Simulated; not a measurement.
# SrC2: stress in a strained cell

Aim: deform SrC2 (zz strain of +1 %) and compute stress, forces and field gradients with LAPW, PAW and all-electron datasets made for the crystal.

Method: DFT PBEsol, scalar-relativistic.

## (1) Starting point

The structure is tetragonal, space group I4/mmm (No. 139). Conventional cell: a = 4.114 Å, b = 4.114 Å, c = 6.766 Å, α = 90.00°, β = 90.00°, γ = 90.00°. Sr (site symmetry 4/mmm) has 10 C at 2.79 to 2.97 Å in its first shell of neighbours. Around C (site symmetry 4mm) lie 1 C at 1.19 Å.

As a file:

```
Sr C
1.0
    -2.05715    2.05715    3.38300
     2.05715   -2.05715    3.38300
     2.05715    2.05715   -3.38300
Sr C
1 2
Direct
  0.00000 0.00000 0.00000
  0.41200 0.41200 0.00000
  0.58800 0.58800 0.00000
```

Atoms are numbered in the order of the input: Sr1, C2, C3.

## (2) After the deformation

Space group I4/mmm before, I4/mmm after.

## (3) LAPW, all electrons

File input.yaml:

```yaml
crystal:
  lattice:
    - [-2.05715, 2.05715, 3.41683]
    - [2.05715, -2.05715, 3.41683]
    - [2.05715, 2.05715, -3.41683]
  atoms:
    - { symbol: Sr, position: [0.0, 0.0, 0.0] }
    - { symbol: C, position: [0.412, 0.412, 0.0] }
    - { symbol: C, position: [0.588, 0.588, 0.0] }
kpoints:
  mp_grid: { grid: [14, 14, 14] }
  band_path:
    path:
      - [0.0, 0.0, 0.0]
      - [0.0, 0.0, 0.5]
      - [0.25, 0.25, 0.25]
      - [0.0, 0.5, 0.0]
      - [0.0, 0.0, 0.0]
      - [0.5, 0.5, -0.5]
      - [0.3406202353, 0.6593797647, -0.3406202353]
      - [-0.3406202353, 0.3406202353, 0.3406202353]
      - [0.0, 0.0, 0.0]
    npoints: 5
scf:
  occupations: { method: fermi_dirac, width: 0.03 }
hamiltonian:
  xc: pbesol
  pseudopotentials: { kind: all_electron, lapw: { basis_error: 0.0005 } }
output:
  forces: true
  stress: true
  eigenvalues: true
```

Command:

```bash
> dft run input.yaml --threads 1 --pin off --max-ram 4096MiB --backend cpu --events-out ev --progress --plain --runs-dir out
```

Log (excerpt; [...] marks lines left out):

```text
LAPW: plane waves up to 14.546 Å⁻¹, error target 5.0e-4 eV per atom; small_component_spin mean_spin; C in spheres of 0.601 Å, 6 of its electrons in bands, Dirac shells []; Sr in spheres of 0.837 Å, 28 of its electrons in bands, Dirac shells []
[...]
Pseudopotentials: kind: all_electron
Pseudopotential: Sr, LAPW, valence charge 28, Koelling and Harmon's equation, gaussian nucleus
Pseudopotential: C, LAPW, valence charge 6, Koelling and Harmon's equation, gaussian nucleus
Functional definition: PBEsol
[...]
Crystal: 3 atoms, lattice volume = 57.838 Å³
Basis set: ecut = 806.1420461146922 eV, 3023 PW (Γ), FFT grids on a1+a3, a2+a3, a3, exchange–correlation at level 2
Bands: 24, of which v1, the nominal top of the filled ones, is band 20 counted from 1 (19 counted from 0)
Symmetry: 16 space group operations
Space group: I4/mmm (ITA 139), of the structure as read, at distance tolerance 3.9e-5 Å
k-points: 244 of 2744
[...]
SCF iter   1: F=—  HF=-88535.588510 eV  |F-HF|=—  |Δ(HF+E_count)|=         —  Δρ=1.13e-1  dr2=9.96e0  ethr=2.46e-2  ⟨swp⟩=2.1  Hψ=37728  notcnv=0
[...]
the basis was enlarged: its passes take 136.3 KiB over the memory plan, 1 of 1 planned eigensolver slots
[...]
SCF iter   8: F=-88531.904065 eV  HF=-88531.904065 eV  |F-HF|=3.35e-10  |Δ(HF+E_count)|=   4.07e-8  Δρ=1.77e-6  dr2=3.15e-9  ethr=1.08e-9  ⟨swp⟩=3.0  Hψ=16106  notcnv=0
[...]
NSCF: frozen V_eff on 41 k-points
SCF converged after 8 iterations
Free energy (F): -88531.904065 eV
[...]
E sigma→0 (E₀):  -88531.904065 eV
Fermi energy:    6.345523 eV
[...]
--- Forces (eV/Å), atoms counted from 1 ---
  atom   1  Sr     0.00000000     0.00000000     0.00000000
  atom   2  C     -0.00000000    -0.00000000    -5.35031483
  atom   3  C      0.00000000    -0.00000000     5.35031483
[...]
--- Stress (GPa, compression-positive) ---
       -2.249851      -0.000000       0.000000
       -0.000000      -2.249851      -0.000000
        0.000000      -0.000000      13.917575
  P = ⅓ Tr σ = 3.1393 GPa (31.393 kbar)
--- Band table (eV; the first three rows and the last of 244) ---
  k-point 0: bands = ["-319.9602", "-255.7189", "-255.6577", "-242.5658", "-242.5658", "-242.5513", "-114.7694", "-114.7662", "-114.7589", "-114.7589", "-114.7510", "-27.7668", "-9.7673", "-9.7673", "-9.6581", "-7.1849", "3.2602", "3.3402", "4.3471", "4.3471", "9.1497", "9.1497", [...]
[...]
```

Wall time 8.1 min (1 thread of Arm Neoverse V1, shared host); peak memory 3.2 GiB.

Read from it: pressure 3.14 GPa; gap 1.78 eV, indirect from Γ–M to X; largest force 5.350 eV/Å.

## (4) Frozen-core PAW

File input.yaml:

```yaml
crystal:
  lattice:
    - [-2.05715, 2.05715, 3.41683]
    - [2.05715, -2.05715, 3.41683]
    - [2.05715, 2.05715, -3.41683]
  atoms:
    - { symbol: Sr, position: [0.0, 0.0, 0.0] }
    - { symbol: C, position: [0.412, 0.412, 0.0] }
    - { symbol: C, position: [0.588, 0.588, 0.0] }
kpoints:
  mp_grid: { grid: [14, 14, 14] }
scf:
  occupations: { method: fermi_dirac, width: 0.03 }
hamiltonian:
  xc: pbesol
  pseudopotentials: { kind: paw }
output:
  forces: true
  stress: true
  eigenvalues: true
  efg: { contact_densities: true }
```

Command:

```bash
> dft run input.yaml --threads 1 --pin off --max-ram 4096MiB --backend cpu --events-out ev --progress --plain --runs-dir out
```

Log:

```text
Sr: output.efg is read without spin–orbit coupling, which moves field gradients at and beside such atoms by some per cent and up to a factor of two; PAW files take it under magnetization.noncollinear and magnetization.spin_orbit
Engine: dft
Pseudopotentials: kind: paw
Pseudopotential: Sr, paw, valence charge 10, recommended cutoff 420 eV (normal)
Pseudopotential: C, paw, valence charge 4, recommended cutoff 420 eV (normal)
[... 1 set-up line as earlier in the session ...]
  exchange = pbesol_x
  correlation = pbesol_c
Crystal: 3 atoms, lattice volume = 57.838 Å³
Basis set: ecut = 420 eV, 1159 PW (Γ), exchange–correlation on 60×60×60 points (8 copies of the dense FFT grid, shifted against one another)
Bands: 13, of which v1, the nominal top of the filled ones, is band 9 counted from 1 (8 counted from 0)
[... 2 set-up lines as earlier in the session ...]
k-points: 244 of 2744
Non-local potential: Sr, projectors of the file, l = 0: 3, l = 1: 2, l = 2: 2
Non-local potential: C, projectors of the file, l = 0: 2, l = 1: 2, l = 2: 1
PAW form: soft (Blöchl's): semilocal exchange-correlation on the pseudo side does not see the compensation charge
PAW frozen core: Sr, regenerated for the run's functional, and the local potential with it (the file was generated under x = pbe(κ = 0.804, μ = 0.2195149727645171), c = pbe(β = 0.06672455060314922))
PAW frozen core: C, regenerated for the run's functional, and the local potential with it (the file was generated under x = pbe(κ = 0.804, μ = 0.2195149727645171), c = pbe(β = 0.06672455060314922))
PAW one-centre angular grid: Sr, 110 points (default); XC on 64 Gauss nodes
PAW one-centre angular grid: C, 110 points (default); XC on 64 Gauss nodes
Initial density: superposition of atomic densities (neutral atoms: chi_scale 0, normalization atom), corrected by the library's trained network
Initial wavefunctions: pseudopotential atomic-orbital guess
Functional: x = pbesol(κ = 0.804, μ = 0.12345679012345678), c = pbesol(β = 0.046)
SCF iter   1: F=—  HF=-3985.147729 eV  |F-HF|=—  |Δ(HF+E_count)|=         —  Δρ=5.37e-3  dr2=2.10e-2  ethr=1.77e-3  ⟨swp⟩=7.7  Hψ=23418  notcnv=0
preconditioner: auto → none  [insulator: Δε(μ)=1.669 eV  Ē_g=13.859 eV  σ=0.030 eV  W_gap=1.00  n_scr=14 (ndim 8)  ℏωp=19.5 eV  f_vac=0.000  D(μ)=0.00/eV (n_scr^D=0)  ε∞_Penn≈3.0]
SCF iter   2: F=—  HF=-3985.143077 eV  |F-HF|=—  |Δ(HF+E_count)|=   4.65e-3  Δρ=1.39e-3  dr2=7.58e-4  ethr=1.16e-4  ⟨swp⟩=2.1  Hψ=7073  notcnv=0
SCF iter   3: F=—  HF=-3985.143382 eV  |F-HF|=—  |Δ(HF+E_count)|=   3.04e-4  Δρ=6.16e-4  dr2=1.34e-4  ethr=4.21e-6  ⟨swp⟩=2.6  Hψ=5311  notcnv=0
SCF iter   4: F=—  HF=-3985.143538 eV  |F-HF|=—  |Δ(HF+E_count)|=   1.57e-4  Δρ=2.62e-4  dr2=2.17e-5  ethr=7.42e-7  ⟨swp⟩=2.2  Hψ=4038  notcnv=0
SCF iter   5: F=—  HF=-3985.143568 eV  |F-HF|=—  |Δ(HF+E_count)|=   2.95e-5  Δρ=6.30e-5  dr2=1.21e-6  ethr=1.21e-7  ⟨swp⟩=2.6  Hψ=4489  notcnv=0
SCF iter   6: F=—  HF=-3985.143570 eV  |F-HF|=—  |Δ(HF+E_count)|=   2.11e-6  Δρ=1.51e-5  dr2=1.58e-7  ethr=6.72e-9  ⟨swp⟩=2.6  Hψ=4995  notcnv=0
SCF iter   7: F=-3985.143570 eV  HF=-3985.143570 eV  |F-HF|=1.53e-10  |Δ(HF+E_count)|=   1.73e-8  Δρ=9.43e-7  dr2=4.42e-10  ethr=5.56e-10  ⟨swp⟩=6.0  Hψ=13798  notcnv=0
SCF 1 converged in 7 iterations: F = -3985.143570 eV  dr2 = 4.42e-10
SCF converged after 7 iterations
Free energy (F): -3985.143570 eV
Harris-Foulkes:  -3985.143570 eV  (|F-HF|=1.53e-10)
Internal energy: -3985.143570 eV  (E = F + TS)
E sigma→0 (E₀):  -3985.143570 eV
Fermi energy:    5.431135 eV
--- Per-component energies (eV) ---
  E_band       = -115.999981
  E_kinetic    = 419.475657
  E_local      = -925.742342  (includes V_loc(G=0)·N_el)
  E_nonlocal   = 260.814329
  E_hartree    = 230.994171
  E_xc         = -265.372387
  E_vxc        = -277.742238  (∫ρ·V_xc dr)
  E_paw        = -2834.858993  (= ΣΔE_a)
  E_vpaw       = -54.793933  (= ΣTr[D̂ρ^β])
  E_aug_tail   = 0.000014  (compensation charges beyond the density's cutoff)
  E_ewald      = -870.630568
  E_core_change = 0.176548  (= ΣΔE_core)
  E_smearing   = -0.000000  (= −TS)
  E_closure    = -0.000000  (closes the sum)
  Σ components = -3985.143570   (vs F -3985.143570, Δ=0.00e0)
--- Forces (eV/Å), atoms counted from 1 ---
  atom   1  Sr     0.00000000     0.00000000     0.00000000
  atom   2  C      0.00000000     0.00000000    -5.37592324
  atom   3  C     -0.00000000     0.00000000     5.37592324
  max |Σ_I F_I| component: 1.78e-15 eV/Å
--- Stress (GPa, compression-positive) ---
       -2.258569      -0.000000       0.000000
       -0.000000      -2.258569      -0.000000
        0.000000      -0.000000      14.001641
  P = ⅓ Tr σ = 3.1615 GPa (31.615 kbar)
--- PAW observables at the nuclei: V_zz in 10²¹ V/m², potentials from the cell's mean, atoms counted from 1 ---
  atom   1  Sr V_zz =    -5.741889   η = 0.0000   by run symmetry: allowed
            electrostatic potential = -5506.483653 V   contact ρ = 400381.174259 e/Å³
  atom   2  C  V_zz =    -7.033183   η = 0.0000   by run symmetry: allowed
            electrostatic potential = -414.805369 V   contact ρ = 863.685421 e/Å³
  atom   3  C  V_zz =    -7.033183   η = 0.0000   by run symmetry: allowed
            electrostatic potential = -414.805369 V   contact ρ = 863.685421 e/Å³
--- Band table (eV; the first three rows and the last of 244) ---
  k-point 0: bands = ["-28.6829", "-10.6832", "-10.6832", "-10.5738", "-8.0980", "2.3458", "2.4254", "3.4305", "3.4305", "8.2341", "8.2341", "9.0053", "9.8324"]
  k-point 1: bands = ["-28.6817", "-10.7148", "-10.6906", "-10.5766", "-8.0495", "2.3061", "2.3842", "3.3630", "3.3996", "8.0842", "8.4304", "9.1853", "10.0156"]
  k-point 2: bands = ["-28.6783", "-10.7882", "-10.7110", "-10.5846", "-7.9393", "2.1790", "2.2833", "3.2874", "3.3246", "7.7159", "8.9861", "9.6939", "10.3851"]
  k-point 243: bands = ["-28.6712", "-10.7750", "-10.7297", "-10.7297", "-7.9765", "1.0835", "3.1073", "3.1073", "4.4945", "7.7971", "10.3710", "11.7497", "11.7497"]
```

Wall time 12 s (1 thread of Arm Neoverse V1, shared host); peak memory 0.45 GiB.

Result: pressure 3.16 GPa; gap on the k mesh 1.78 eV; largest force 5.376 eV/Å; Vzz Sr1 -5.74 (η = 0.00), C2 -7.03 (η = 0.00) (10²¹ V/m²).

## (5) Datasets made for this crystal

input.yaml, as its differences from that of step 4:

```diff
@@ -15,3 +15,3 @@
   xc: pbesol
-  pseudopotentials: { kind: paw }
+  pseudopotentials: { kind: all_electron, datasets: crystal }
 output:
```

Command:

```bash
> dft run input.yaml --threads 1 --pin off --max-ram 4096MiB --backend cpu --events-out ev --progress --plain --runs-dir out
```

Log (excerpt; [...] marks lines left out):

```text
[...]
band count auto-derived: 14 (N_el = 18.0; filled up to band 9; 13 by the electrons, moments and atoms)
Sr: output.efg is read without spin–orbit coupling, which moves field gradients at and beside such atoms by some per cent and up to a factor of two; PAW files take it under magnetization.noncollinear and magnetization.spin_orbit
[...]
[... 1 set-up line as earlier in the session ...]
Pseudopotential: Sr, paw, valence charge 10, recommended cutoff 800 eV (normal), Koelling and Harmon's equation, gaussian nucleus
Pseudopotential: C, paw, valence charge 4, recommended cutoff 800 eV (normal), Koelling and Harmon's equation, gaussian nucleus
[... 1 set-up line as earlier in the session ...]
[...]
Crystal: 3 atoms, lattice volume = 57.838 Å³
Basis set: ecut = 800 eV, 2975 PW (Γ), exchange–correlation on 90×90×90 points (8 copies of the dense FFT grid, shifted against one another)
[...]
  atom   3  C     -0.00000000    -0.00000000     5.35109349
[...]
--- Stress (GPa, compression-positive) ---
       -2.251660      -0.000000       0.000000
       -0.000000      -2.251660      -0.000000
        0.000000      -0.000000      13.919249
  P = ⅓ Tr σ = 3.1386 GPa (31.386 kbar)
--- PAW observables at the nuclei: V_zz in 10²¹ V/m², potentials from the cell's mean, atoms counted from 1 ---
  atom   1  Sr V_zz =    -5.624472   η = 0.0000   by run symmetry: allowed
            electrostatic potential = -5504.594755 V   contact ρ = 400447.459816 e/Å³
  atom   2  C  V_zz =    -7.219043   η = 0.0000   by run symmetry: allowed
            electrostatic potential = -413.945001 V   contact ρ = 863.818655 e/Å³
  atom   3  C  V_zz =    -7.219043   η = 0.0000   by run symmetry: allowed
            electrostatic potential = -413.945001 V   contact ρ = 863.818655 e/Å³
--- Band table (eV; the first three rows and the last of 244) ---
  k-point 0: bands = ["-27.7668", "-9.7673", "-9.7673", "-9.6581", "-7.1849", "3.2602", "3.3402", "4.3471", "4.3471", "9.1497", "9.1497", "9.9207"]
[...]
```

Run time: 1.8 min. Hardware: 1 thread of Arm Neoverse V1, shared host; peak memory 1.9 GiB.

Result: pressure 3.14 GPa; gap on the k mesh 1.78 eV; largest force 5.351 eV/Å; Vzz Sr1 -5.62 (η = 0.00), C2 -7.22 (η = 0.00) (10²¹ V/m²).

## (6) Stress and forces compared

Stress (GPa, compression positive):

```
          method     xx     yy     zz    yz    xz    xy
            LAPW  -2.25  -2.25  13.92  0.00  0.00  0.00
             PAW  -2.26  -2.26  14.00  0.00  0.00  0.00
crystal datasets  -2.25  -2.25  13.92  0.00  0.00  0.00
```

Forces (eV/Å):

```
atom  LAPW x  LAPW y  LAPW z  PAW x  PAW y   PAW z  crystal datasets x  crystal datasets y  crystal datasets z
 Sr1   0.000   0.000   0.000  0.000  0.000   0.000               0.000               0.000               0.000
  C2   0.000   0.000  -5.350  0.000  0.000  -5.376               0.000               0.000              -5.351
  C3   0.000   0.000   5.350  0.000  0.000   5.376               0.000               0.000               5.351
```

```
          method  pressure (GPa)  gap on the k mesh (eV)  largest force (eV/Å)  Vzz Sr1 (10²¹ V/m²)  Vzz C2 (10²¹ V/m²)  SCF cycles, by the record's count
            LAPW            3.14                    1.78                 5.350                    –                   –                                  8
             PAW            3.16                    1.78                 5.376                -5.74               -7.03                                  7
crystal datasets            3.14                    1.78                 5.351                -5.62               -7.22                                  8
```

## (7) Results

| quantity | value |
| --- | --- |
| pressure | LAPW 3.14, PAW 3.16, crystal datasets 3.14 GPa |
| largest shear or deviatoric stress (LAPW) | 10.78 GPa |

The largest part of the stress beyond the pressure is 10.78 GPa in size, in the zz component; the atoms are carried along and not relaxed. No run of the undeformed cell stands beside it, so pressure and stress hold what the given cell had before the change, as far as its symmetry allows. PAW: stress within 0.09 GPa of LAPW, forces within 26 meV/Å. Crystal datasets: stress within 0.01 GPa of LAPW, forces within 1 meV/Å.
